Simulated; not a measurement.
# Pd4S: a trial structure relaxed

Where does Pd4S go from the start given, structure listed in a database for this formula (P-42_1c, No. 114)?

Method: DFT r2SCAN, scalar-relativistic, plane waves, PAW.

1 further run of the same task is left out (set aside as unsound or not needed).

### Step 1. Starting point

Symmetry: P-42_1c, No. 114, tetragonal system. Conventional cell: a = 5.155 Å, b = 5.155 Å, c = 5.628 Å, α = 90.00°, β = 90.00°, γ = 90.00°. Pd (site symmetry 1) is surrounded by 2 S at 2.35 to 2.49 Å. Around S (site symmetry -4) lie 8 Pd at 2.35 to 2.49 Å.

Structure file:

```
Pd S
1.0
     5.15464    0.00000    0.00000
     0.00000    5.15464    0.00000
     0.00000    0.00000    5.62810
Pd S
8 2
Direct
  0.76813 0.35236 0.84217
  0.85236 0.26813 0.34217
  0.14764 0.73187 0.34217
  0.64764 0.76813 0.15783
  0.26813 0.14764 0.65783
  0.73187 0.85236 0.65783
  0.23187 0.64764 0.84217
  0.35236 0.23187 0.15783
  0.50000 0.50000 0.50000
  0.00000 0.00000 0.00000
```

### Step 2. Quick check of gap, pressure and forces

File input.yaml:

```yaml
crystal:
  lattice:
    - [5.15464127, 0.0, 0.0]
    - [0.0, 5.15464127, 0.0]
    - [0.0, 0.0, 5.62810205]
  atoms:
    - { symbol: Pd, position: [0.76813266, 0.35236268, 0.84217422] }
    - { symbol: Pd, position: [0.85236268, 0.26813266, 0.34217422] }
    - { symbol: Pd, position: [0.14763732, 0.73186734, 0.34217422] }
    - { symbol: Pd, position: [0.64763732, 0.76813266, 0.15782578] }
    - { symbol: Pd, position: [0.26813266, 0.14763732, 0.65782578] }
    - { symbol: Pd, position: [0.73186734, 0.85236268, 0.65782578] }
    - { symbol: Pd, position: [0.23186734, 0.64763732, 0.84217422] }
    - { symbol: Pd, position: [0.35236268, 0.23186734, 0.15782578] }
    - { symbol: S, position: [0.5, 0.5, 0.5] }
    - { symbol: S, position: [0.0, 0.0, 0.0] }
basis:
  ecutwfc: 500
kpoints:
  mp_grid: { grid: [4, 4, 4] }
hamiltonian:
  xc: r2scan
scf:
  occupations: { method: gaussian, width: 0.1 }
  lower_state_search: "off"
output:
  forces: true
  stress: true
  eigenvalues: true
```

On the command line:

```sh
> dft run input.yaml --threads 4 --pin off --max-ram 10240MiB --backend cpu --events-out ev --progress --plain --runs-dir out
```

The log of the run (excerpt; [...] marks lines left out):

```text
[...]
SCF converged after 8 iterations
Free energy (F): -57699.843852 eV
[...]
E sigma→0 (E₀):  -57699.834138 eV
Entropy (-TS):   -0.019428 eV (-1.943 meV/atom)
Fermi energy:    17.730010 eV
[...]
--- Forces (eV/Å), atoms counted from 1 ---
  atom   1  Pd    -0.00940082    -0.01942972    -0.00255855
  atom   2  Pd    -0.01942972    -0.00940082    -0.00255855
  atom   3  Pd     0.01942972     0.00940082    -0.00255855
  atom   4  Pd     0.01942972    -0.00940082     0.00255855
  atom   5  Pd    -0.00940082     0.01942972     0.00255855
  atom   6  Pd     0.00940082    -0.01942972     0.00255855
  atom   7  Pd     0.00940082     0.01942972    -0.00255855
  atom   8  Pd    -0.01942972     0.00940082     0.00255855
[...]
--- Stress (GPa, compression-positive) ---
       -0.796222       0.000000       0.000000
        0.000000      -0.796222      -0.000000
        0.000000      -0.000000      -0.711393
  P = ⅓ Tr σ = -0.7679 GPa (-7.679 kbar)
--- Band table (eV; the first three rows and the last of 18) ---
[...]
```

Wall time 21 s (4 threads of Arm Neoverse N1, shared host); peak memory 0.91 GiB.

The probe gives pressure -0.8 GPa, largest force 0.02 eV/Å, gap on this mesh none (metal). By this gap the next run takes a mesh of 8×8×8.

(Part 1 of 2 ends here.)
